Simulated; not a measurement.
**GeN₂H (doublet): PBE, r2SCAN, PBE0, B3LYP, r2SCAN0 over vertical spin and charge gaps and displaced geometries, cc-pVDZ**

How well do these functionals follow the top wave-function level for GeN₂H (doublet) over vertical spin and charge gaps and displaced geometries?

Program: an electronic-structure code, Gaussian basis. Level of theory: cc-pVDZ, all electrons in the functionals. These are calculated values, not measurements.

To be run: PBE, r2SCAN, PBE0, B3LYP, r2SCAN0, at charge 0, doublet; charge 0, quartet; charge 1, singlet; charge 1, triplet; displaced geometry v1; displaced geometry v2 (not every functional at every point).

21 further runs of the same task are left out: 1 for a known fault of the program, 10 that didn't finish, 10 set aside as unsound or not needed.

**1. The geometry**

The geometry is a PBE0/def2-TZVP stationary point (not a proven minimum). No spin-orbit coupling is included. The filled d shell of Ge may be among the frozen orbitals whatever the setting's name suggests; the logs give the count.

4 atoms, charge 0, spin multiplicity 2.

Atoms are counted from 1 here; the program's logs count them from 0.

Bond lengths: N1–Ge2 1.711 Å, Ge2–N3 1.693 Å, N3–H4 1.021 Å. Angles: N1–Ge2–N3 167.9°, Ge2–N3–H4 112.9°.

No dispersion term is added. B3LYP takes the VWN-RPA correlation.

The geometry shown and the zero of energy belong to the point charge 0, doublet. The yardstick, UCCSD(T), and other wave-function levels (R restricted, U unrestricted, valence and pair active spaces) come from earlier runs.

**2. PBE, charge 0, doublet**

in.yaml

```yaml
crystal:
  periodic: [false, false, false]
  atoms:
    - {symbol: N, position_ang: [0.000000, -0.072627, 1.724407]}
    - {symbol: Ge, position_ang: [0.000000, 0.043225, 0.017497]}
    - {symbol: N, position_ang: [0.000000, -0.199986, -1.657810]}
    - {symbol: H, position_ang: [0.000000, 0.673220, -2.186456]}
basis:
  gaussian: {orbitals: cc-pVDZ}
magnetization: {spin_polarized: true, initial_magnetization: 1}
hamiltonian: {xc: {name: PBE}}
output: {orbitals: {seedname: orbitals}}
```

Command:

```bash
$ dft run in.yaml --threads 1 --pin off --events-out ev --progress --plain --max-ram 2393MiB
```

The log of the run (excerpt; [...] marks lines left out):

```text
Functional definition: PBE
  name "PBE"
  cite "Perdew, Burke & Ernzerhof, Phys. Rev. Lett. 77, 3865 (1996) doi:10.1103/PhysRevLett.77.3865"
  parent pbe
[...]
829 factors; their error is unknown
[...]
mean field -59497.50036738 eV, -2186.4928096468 hartree, gradient 1.0e-5 eV, S^2 0.770397; 4 other end points of the search recorded, 0 dependent functions left out
reference -59497.50039286 eV, -2186.4928105834 hartree; 24, 23 occupied and 36, 37 virtual orbitals, 829 factors
Total energy: -59497.50039286 eV, -2186.4928105834 hartree
```

Wall time 3.5 s (1 thread of Arm Neoverse V2, shared host).

From the report: ⟨S²⟩ of the determinant 0.770 (pure doublet: 0.75).

**3. PBE, charge 0, quartet**

in.yaml, as its differences from that of step 2:

```diff
@@ -9,3 +9,3 @@
   gaussian: {orbitals: cc-pVDZ}
-magnetization: {spin_polarized: true, initial_magnetization: 1}
+magnetization: {spin_polarized: true, initial_magnetization: 3}
 hamiltonian: {xc: {name: PBE}}
```

Same command.

The log of the run (excerpt; [...] marks lines left out):

```text
Functional definition: PBE
  name "PBE"
  cite "Perdew, Burke & Ernzerhof, Phys. Rev. Lett. 77, 3865 (1996) doi:10.1103/PhysRevLett.77.3865"
  parent pbe
[...]
829 factors; their error is unknown
[...]
mean field -59494.65005634 eV, -2186.3880626482 hartree, gradient 1.2e-5 eV, S^2 3.776720; 8 other end points of the search recorded, 0 dependent functions left out
reference -59494.65008305 eV, -2186.3880636300 hartree; 25, 22 occupied and 35, 38 virtual orbitals, 829 factors
Total energy: -59494.65008305 eV, -2186.3880636300 hartree
```

It took 9.5 s on 1 thread of Arm Neoverse V2, shared host.

From the report: ⟨S²⟩ of the determinant 3.777 (pure quartet: 3.75).

From charge 0, doublet: +275.0 kJ/mol.

**4. PBE, charge 1, singlet**

in.yaml, as its differences from that of step 3:

```diff
@@ -9,3 +9,4 @@
   gaussian: {orbitals: cc-pVDZ}
-magnetization: {spin_polarized: true, initial_magnetization: 3}
+total_charge: 1
+magnetization: {spin_polarized: true, initial_magnetization: 0}
 hamiltonian: {xc: {name: PBE}}
```

Same command.

The log of the run (excerpt; [...] marks lines left out):

```text
Functional definition: PBE
  name "PBE"
  cite "Perdew, Burke & Ernzerhof, Phys. Rev. Lett. 77, 3865 (1996) doi:10.1103/PhysRevLett.77.3865"
  parent pbe
[...]
829 factors; their error is unknown
[...]
mean field -59487.59508963 eV, -2186.1287974036 hartree, gradient 6.1e-6 eV, S^2 1.016383; 12 other end points of the search recorded, 0 dependent functions left out
reference -59487.59511508 eV, -2186.1287983392 hartree; 23, 23 occupied and 37, 37 virtual orbitals, 829 factors
Total energy: -59487.59511508 eV, -2186.1287983392 hartree
```

Run time: 18 s. Hardware: 1 thread of Arm Neoverse V2, shared host.

From the report: ⟨S²⟩ of the determinant 1.016 (pure singlet: 0.00). The determinant is far from a pure spin state, so its energy mixes those of several spin states (harmless only where they are near-degenerate, as at dissociation).

From charge 0, doublet: +955.7 kJ/mol.

**5. PBE, charge 1, triplet**

in.yaml, as its differences from that of step 4:

```diff
@@ -10,3 +10,3 @@
 total_charge: 1
-magnetization: {spin_polarized: true, initial_magnetization: 0}
+magnetization: {spin_polarized: true, initial_magnetization: 2}
 hamiltonian: {xc: {name: PBE}}
```

Same command.

The log of the run (excerpt; [...] marks lines left out):

```text
Functional definition: PBE
  name "PBE"
  cite "Perdew, Burke & Ernzerhof, Phys. Rev. Lett. 77, 3865 (1996) doi:10.1103/PhysRevLett.77.3865"
  parent pbe
[...]
829 factors; their error is unknown
[...]
mean field -59487.92707321 eV, -2186.1409975751 hartree, gradient 2.2e-5 eV, S^2 2.038355; 7 other end points of the search recorded, 0 dependent functions left out
reference -59487.92709873 eV, -2186.1409985132 hartree; 24, 22 occupied and 36, 38 virtual orbitals, 829 factors
Total energy: -59487.92709873 eV, -2186.1409985132 hartree
```

Run time: 5.5 s. Hardware: 1 thread of Arm Neoverse V2, shared host.

From the report: ⟨S²⟩ of the determinant 2.038 (pure triplet: 2.00).

From charge 0, doublet: +923.7 kJ/mol.

**6. PBE, displaced geometry v1**

in.yaml

```yaml
crystal:
  periodic: [false, false, false]
  atoms:
    - {symbol: N, position_ang: [-0.005347, -0.066846, 1.740022]}
    - {symbol: Ge, position_ang: [-0.006180, 0.032864, 0.021959]}
    - {symbol: N, position_ang: [0.041784, -0.151037, -1.695961]}
    - {symbol: H, position_ang: [-0.060993, 0.659355, -2.194805]}
basis:
  gaussian: {orbitals: cc-pVDZ}
magnetization: {spin_polarized: true, initial_magnetization: 1}
hamiltonian: {xc: {name: PBE}}
output: {orbitals: {seedname: orbitals}}
```

Same command.

The log of the run (excerpt; [...] marks lines left out):

```text
Functional definition: PBE
  name "PBE"
  cite "Perdew, Burke & Ernzerhof, Phys. Rev. Lett. 77, 3865 (1996) doi:10.1103/PhysRevLett.77.3865"
  parent pbe
[...]
829 factors; their error is unknown
[...]
mean field -59497.37145734 eV, -2186.4880722905 hartree, gradient 2.2e-5 eV, S^2 0.773220; 4 other end points of the search recorded, 0 dependent functions left out
reference -59497.37148224 eV, -2186.4880732054 hartree; 24, 23 occupied and 36, 37 virtual orbitals, 829 factors
Total energy: -59497.37148224 eV, -2186.4880732054 hartree
```

Run time: 2.8 s. Hardware: 1 thread of Arm Neoverse V2, shared host.

From the report: ⟨S²⟩ of the determinant 0.773 (pure doublet: 0.75).

From charge 0, doublet: +12.4 kJ/mol.

**7. PBE, displaced geometry v2**

in.yaml

```yaml
crystal:
  periodic: [false, false, false]
  atoms:
    - {symbol: N, position_ang: [0.130018, -0.074511, 1.715438]}
    - {symbol: Ge, position_ang: [-0.034856, 0.049715, 0.020122]}
    - {symbol: N, position_ang: [0.041764, -0.225920, -1.663365]}
    - {symbol: H, position_ang: [0.124873, 0.592017, -2.173797]}
basis:
  gaussian: {orbitals: cc-pVDZ}
magnetization: {spin_polarized: true, initial_magnetization: 1}
hamiltonian: {xc: {name: PBE}}
output: {orbitals: {seedname: orbitals}}
```

Launched as before.

The log of the run (excerpt; [...] marks lines left out):

```text
Functional definition: PBE
  name "PBE"
  cite "Perdew, Burke & Ernzerhof, Phys. Rev. Lett. 77, 3865 (1996) doi:10.1103/PhysRevLett.77.3865"
  parent pbe
[...]
829 factors; their error is unknown
[...]
mean field -59497.38994333 eV, -2186.4887516382 hartree, gradient 2.5e-5 eV, S^2 0.771854; 3 other end points of the search recorded, 0 dependent functions left out
reference -59497.38996883 eV, -2186.4887525750 hartree; 24, 23 occupied and 36, 37 virtual orbitals, 829 factors
Total energy: -59497.38996883 eV, -2186.4887525750 hartree
```

It took 2.4 s on 1 thread of Arm Neoverse V2, shared host.

From the report: ⟨S²⟩ of the determinant 0.772 (pure doublet: 0.75).

From charge 0, doublet: +10.7 kJ/mol.

**8. r2SCAN, charge 0, doublet**

in.yaml

```yaml
crystal:
  periodic: [false, false, false]
  atoms:
    - {symbol: N, position_ang: [0.000000, -0.072627, 1.724407]}
    - {symbol: Ge, position_ang: [0.000000, 0.043225, 0.017497]}
    - {symbol: N, position_ang: [0.000000, -0.199986, -1.657810]}
    - {symbol: H, position_ang: [0.000000, 0.673220, -2.186456]}
basis:
  gaussian: {orbitals: cc-pVDZ}
magnetization: {spin_polarized: true, initial_magnetization: 1}
hamiltonian: {xc: {name: r2SCAN}}
output: {forces: true}
```

Launched as before.

The log of the run:

```text
Functional definition: r2SCAN
  name "r2SCAN"
  cite "Furness, Kaplan, Ning, Perdew & Sun, J. Phys. Chem. Lett. 11, 8208 (2020) doi:10.1021/acs.jpclett.0c02405"
  cite "Furness, Kaplan, Ning, Perdew & Sun, J. Phys. Chem. Lett. 11, 9248 (2020) doi:10.1021/acs.jpclett.0c03077"
  parent r2scan
  parameter k0 = 0.174
  parameter k1 = 0.065
  parameter a1 = 4.9479
  exchange = r2scan_x(k0 = k0, k1 = k1, a1 = a1)
  correlation = r2scan_c
829 factors; their error is unknown
mean field evaluation 1: about -59495.4726 eV, gradient 5.1e1 eV
mean field evaluation 2: about -59440.5373 eV, gradient 1.0e2 eV
mean field evaluation 4: about -59504.3736 eV, gradient 2.4e1 eV
mean field evaluation 8: about -59507.3953 eV, gradient 2.6e-1 eV
mean field evaluation 16: about -59507.3833 eV, gradient 1.5e-3 eV
mean field evaluation 32: about -59506.9200 eV, gradient 3.7e-6 eV
mean field -59507.38329376 eV, -2186.8560004927 hartree, gradient 5.9e-6 eV, S^2 0.799084; 4 other end points of the search recorded, 0 dependent functions left out
the calculation of the forces begins
reference -59507.38330232 eV, -2186.8560008072 hartree; 24, 23 occupied and 36, 37 virtual orbitals, 829 factors
Total energy: -59507.38330232 eV, -2186.8560008072 hartree
Atom 0 at     0.000000    -0.072627     1.724407 Å, force     0.000000    -0.034401     0.281039 eV/Å
Atom 1 at     0.000000     0.043225     0.017497 Å, force    -0.000000     0.213721     0.493886 eV/Å
Atom 2 at     0.000000    -0.199986    -1.657810 Å, force     0.000000    -0.629258    -0.600770 eV/Å
Atom 3 at     0.000000     0.673220    -2.186456 Å, force     0.000000     0.449938    -0.174154 eV/Å
Dipole moment:    -0.000000     0.306827    -0.392061 e Å
```

It took 11 s on 1 thread of Arm Neoverse V2, shared host.

From the report: ⟨S²⟩ of the determinant 0.799 (pure doublet: 0.75).

**9. r2SCAN, charge 0, quartet**

in.yaml, as its differences from that of step 8:

```diff
@@ -9,3 +9,3 @@
   gaussian: {orbitals: cc-pVDZ}
-magnetization: {spin_polarized: true, initial_magnetization: 1}
+magnetization: {spin_polarized: true, initial_magnetization: 3}
 hamiltonian: {xc: {name: r2SCAN}}
```

The command is unchanged.

The log of the run:

```text
Functional definition: r2SCAN
  name "r2SCAN"
  cite "Furness, Kaplan, Ning, Perdew & Sun, J. Phys. Chem. Lett. 11, 8208 (2020) doi:10.1021/acs.jpclett.0c02405"
  cite "Furness, Kaplan, Ning, Perdew & Sun, J. Phys. Chem. Lett. 11, 9248 (2020) doi:10.1021/acs.jpclett.0c03077"
  parent r2scan
  parameter k0 = 0.174
  parameter k1 = 0.065
  parameter a1 = 4.9479
  exchange = r2scan_x(k0 = k0, k1 = k1, a1 = a1)
  correlation = r2scan_c
829 factors; their error is unknown
mean field evaluation 1: about -59493.5712 eV, gradient 4.8e1 eV
mean field evaluation 2: about -59393.7262 eV, gradient 1.1e2 eV
mean field evaluation 4: about -59503.8652 eV, gradient 1.2e1 eV
mean field evaluation 8: about -59504.7195 eV, gradient 2.4e-1 eV
mean field evaluation 16: about -59504.7068 eV, gradient 9.2e-4 eV
mean field evaluation 32: about -59504.6148 eV, gradient 1.5e0 eV
mean field -59504.70681914 eV, -2186.7576418645 hartree, gradient 1.5e-5 eV, S^2 3.821578; 4 other end points of the search recorded, 0 dependent functions left out
the calculation of the forces begins
reference -59504.70682775 eV, -2186.7576421809 hartree; 25, 22 occupied and 35, 38 virtual orbitals, 829 factors
Total energy: -59504.70682775 eV, -2186.7576421809 hartree
Atom 0 at     0.000000    -0.072627     1.724407 Å, force    -0.000000    -1.946885     5.145402 eV/Å
Atom 1 at     0.000000     0.043225     0.017497 Å, force     0.000000     4.062594    -2.117884 eV/Å
Atom 2 at     0.000000    -0.199986    -1.657810 Å, force    -0.000000    -2.468736    -2.906649 eV/Å
Atom 3 at     0.000000     0.673220    -2.186456 Å, force     0.000000     0.353027    -0.120869 eV/Å
Dipole moment:    -0.000000    -0.004496    -0.203148 e Å
```

It took 8 s on 1 thread of Arm Neoverse V2, shared host.

From the report: ⟨S²⟩ of the determinant 3.822 (pure quartet: 3.75).

From charge 0, doublet: +258.2 kJ/mol.

**10. r2SCAN, charge 1, singlet**

in.yaml, as its differences from that of step 9:

```diff
@@ -9,4 +9,4 @@
   gaussian: {orbitals: cc-pVDZ}
-magnetization: {spin_polarized: true, initial_magnetization: 3}
+total_charge: 1
+magnetization: {spin_polarized: true, initial_magnetization: 0}
 hamiltonian: {xc: {name: r2SCAN}}
-output: {forces: true}
```

The command is unchanged.

The log of the run (excerpt; [...] marks lines left out):

```text
Functional definition: r2SCAN
  name "r2SCAN"
  cite "Furness, Kaplan, Ning, Perdew & Sun, J. Phys. Chem. Lett. 11, 8208 (2020) doi:10.1021/acs.jpclett.0c02405"
  cite "Furness, Kaplan, Ning, Perdew & Sun, J. Phys. Chem. Lett. 11, 9248 (2020) doi:10.1021/acs.jpclett.0c03077"
  parent r2scan
[...]
829 factors; their error is unknown
[...]
mean field -59497.44473360 eV, -2186.4907651434 hartree, gradient 4.7e-6 eV, S^2 1.053950; 10 other end points of the search recorded, 0 dependent functions left out
reference -59497.44474225 eV, -2186.4907654611 hartree; 23, 23 occupied and 37, 37 virtual orbitals, 829 factors
Total energy: -59497.44474225 eV, -2186.4907654611 hartree
```

It took 31 s on 1 thread of Arm Neoverse V2, shared host.

From the report: ⟨S²⟩ of the determinant 1.054 (pure singlet: 0.00). The determinant is far from a pure spin state, so its energy mixes those of several spin states (harmless only where they are near-degenerate, as at dissociation).

From charge 0, doublet: +958.9 kJ/mol.

**11. r2SCAN, charge 1, triplet**

in.yaml, as its differences from that of step 10:

```diff
@@ -10,3 +10,4 @@
 total_charge: 1
-magnetization: {spin_polarized: true, initial_magnetization: 0}
+magnetization: {spin_polarized: true, initial_magnetization: 2}
 hamiltonian: {xc: {name: r2SCAN}}
+output: {forces: true}
```

Same command.

The log of the run:

```text
Functional definition: r2SCAN
  name "r2SCAN"
  cite "Furness, Kaplan, Ning, Perdew & Sun, J. Phys. Chem. Lett. 11, 8208 (2020) doi:10.1021/acs.jpclett.0c02405"
  cite "Furness, Kaplan, Ning, Perdew & Sun, J. Phys. Chem. Lett. 11, 9248 (2020) doi:10.1021/acs.jpclett.0c03077"
  parent r2scan
  parameter k0 = 0.174
  parameter k1 = 0.065
  parameter a1 = 4.9479
  exchange = r2scan_x(k0 = k0, k1 = k1, a1 = a1)
  correlation = r2scan_c
829 factors; their error is unknown
mean field evaluation 1: about -59476.1553 eV, gradient 6.7e1 eV
mean field evaluation 2: about -59355.1136 eV, gradient 1.2e2 eV
mean field evaluation 4: about -59495.9677 eV, gradient 1.6e1 eV
mean field evaluation 8: about -59497.8153 eV, gradient 3.5e-1 eV
mean field evaluation 16: about -59497.8034 eV, gradient 6.6e-3 eV
mean field evaluation 32: about -59496.8304 eV, gradient 1.4e0 eV
mean field -59497.80336583 eV, -2186.5039446346 hartree, gradient 4.1e-5 eV, S^2 2.095426; 7 other end points of the search recorded, 0 dependent functions left out
the calculation of the forces begins
reference -59497.80337450 eV, -2186.5039449532 hartree; 24, 22 occupied and 36, 38 virtual orbitals, 829 factors
Total energy: -59497.80337450 eV, -2186.5039449532 hartree
Atom 0 at     0.000000    -0.072627     1.724407 Å, force     0.000000    -0.281854     2.820719 eV/Å
Atom 1 at     0.000000     0.043225     0.017497 Å, force    -0.000000     0.195049    -2.260784 eV/Å
Atom 2 at     0.000000    -0.199986    -1.657810 Å, force     0.000000    -0.429396     0.251798 eV/Å
Atom 3 at     0.000000     0.673220    -2.186456 Å, force    -0.000000     0.516201    -0.811733 eV/Å
Dipole moment:    -0.000000     0.289363    -0.248724 e Å
```

It took 11 s on 1 thread of Arm Neoverse V2, shared host.

From the report: ⟨S²⟩ of the determinant 2.095 (pure triplet: 2.00).

From charge 0, doublet: +924.3 kJ/mol.

**12. r2SCAN, displaced geometry v1**

in.yaml

```yaml
crystal:
  periodic: [false, false, false]
  atoms:
    - {symbol: N, position_ang: [-0.005347, -0.066846, 1.740022]}
    - {symbol: Ge, position_ang: [-0.006180, 0.032864, 0.021959]}
    - {symbol: N, position_ang: [0.041784, -0.151037, -1.695961]}
    - {symbol: H, position_ang: [-0.060993, 0.659355, -2.194805]}
basis:
  gaussian: {orbitals: cc-pVDZ}
magnetization: {spin_polarized: true, initial_magnetization: 1}
hamiltonian: {xc: {name: r2SCAN}}
output: {forces: true}
```

Launched as before.

The log of the run:

```text
Functional definition: r2SCAN
  name "r2SCAN"
  cite "Furness, Kaplan, Ning, Perdew & Sun, J. Phys. Chem. Lett. 11, 8208 (2020) doi:10.1021/acs.jpclett.0c02405"
  cite "Furness, Kaplan, Ning, Perdew & Sun, J. Phys. Chem. Lett. 11, 9248 (2020) doi:10.1021/acs.jpclett.0c03077"
  parent r2scan
  parameter k0 = 0.174
  parameter k1 = 0.065
  parameter a1 = 4.9479
  exchange = r2scan_x(k0 = k0, k1 = k1, a1 = a1)
  correlation = r2scan_c
829 factors; their error is unknown
mean field evaluation 1: about -59494.6447 eV, gradient 5.2e1 eV
mean field evaluation 2: about -59430.6126 eV, gradient 1.0e2 eV
mean field evaluation 4: about -59505.2992 eV, gradient 1.9e1 eV
mean field evaluation 8: about -59507.2544 eV, gradient 5.1e-1 eV
mean field evaluation 16: about -59507.2454 eV, gradient 1.0e-3 eV
mean field evaluation 32: about -59506.8795 eV, gradient 4.0e0 eV
mean field -59507.24535653 eV, -2186.8509313929 hartree, gradient 4.1e-6 eV, S^2 0.808552; 3 other end points of the search recorded, 0 dependent functions left out
the calculation of the forces begins
reference -59507.24536507 eV, -2186.8509317066 hartree; 24, 23 occupied and 36, 37 virtual orbitals, 829 factors
Total energy: -59507.24536507 eV, -2186.8509317066 hartree
Atom 0 at    -0.005347    -0.066846     1.740022 Å, force     0.005938    -0.064509    -0.142077 eV/Å
Atom 1 at    -0.006180     0.032864     0.021959 Å, force    -0.013648     0.202386    -0.431359 eV/Å
Atom 2 at     0.041784    -0.151037    -1.695961 Å, force     0.450427    -3.583387     2.426182 eV/Å
Atom 3 at    -0.060993     0.659355    -2.194805 Å, force    -0.442718     3.445510    -1.852746 eV/Å
Dipole moment:    -0.036989     0.285414    -0.378465 e Å
```

Wall time 8 s (1 thread of Arm Neoverse V2, shared host).

From the report: ⟨S²⟩ of the determinant 0.809 (pure doublet: 0.75).

From charge 0, doublet: +13.3 kJ/mol.

**13. r2SCAN, displaced geometry v2**

in.yaml

```yaml
crystal:
  periodic: [false, false, false]
  atoms:
    - {symbol: N, position_ang: [0.130018, -0.074511, 1.715438]}
    - {symbol: Ge, position_ang: [-0.034856, 0.049715, 0.020122]}
    - {symbol: N, position_ang: [0.041764, -0.225920, -1.663365]}
    - {symbol: H, position_ang: [0.124873, 0.592017, -2.173797]}
basis:
  gaussian: {orbitals: cc-pVDZ}
magnetization: {spin_polarized: true, initial_magnetization: 1}
hamiltonian: {xc: {name: r2SCAN}}
output: {forces: true}
```

Launched as before.

The log of the run:

```text
Functional definition: r2SCAN
  name "r2SCAN"
  cite "Furness, Kaplan, Ning, Perdew & Sun, J. Phys. Chem. Lett. 11, 8208 (2020) doi:10.1021/acs.jpclett.0c02405"
  cite "Furness, Kaplan, Ning, Perdew & Sun, J. Phys. Chem. Lett. 11, 9248 (2020) doi:10.1021/acs.jpclett.0c03077"
  parent r2scan
  parameter k0 = 0.174
  parameter k1 = 0.065
  parameter a1 = 4.9479
  exchange = r2scan_x(k0 = k0, k1 = k1, a1 = a1)
  correlation = r2scan_c
829 factors; their error is unknown
mean field evaluation 1: about -59494.8126 eV, gradient 5.2e1 eV
mean field evaluation 2: about -59434.0239 eV, gradient 1.0e2 eV
mean field evaluation 4: about -59505.1156 eV, gradient 2.0e1 eV
mean field evaluation 8: about -59507.2912 eV, gradient 4.0e-1 eV
mean field evaluation 16: about -59507.2803 eV, gradient 2.4e-3 eV
mean field evaluation 32: about -59506.3014 eV, gradient 8.3e0 eV
mean field -59507.28033461 eV, -2186.8522168136 hartree, gradient 2.1e-5 eV, S^2 0.804176; 3 other end points of the search recorded, 0 dependent functions left out
the calculation of the forces begins
reference -59507.28034323 eV, -2186.8522171303 hartree; 24, 23 occupied and 36, 37 virtual orbitals, 829 factors
Total energy: -59507.28034323 eV, -2186.8522171303 hartree
Atom 0 at     0.130018    -0.074511     1.715438 Å, force    -0.072516    -0.021590     0.359360 eV/Å
Atom 1 at    -0.034856     0.049715     0.020122 Å, force     0.155538     0.084341    -0.083654 eV/Å
Atom 2 at     0.041764    -0.225920    -1.663365 Å, force    -0.318343    -2.863146     1.425800 eV/Å
Atom 3 at     0.124873     0.592017    -2.173797 Å, force     0.235321     2.800395    -1.701505 eV/Å
Dipole moment:    -0.050453     0.307083    -0.386667 e Å
```

Wall time 8 s (1 thread of Arm Neoverse V2, shared host).

From the report: ⟨S²⟩ of the determinant 0.804 (pure doublet: 0.75).

From charge 0, doublet: +9.9 kJ/mol.

[end of part 1 of 3]
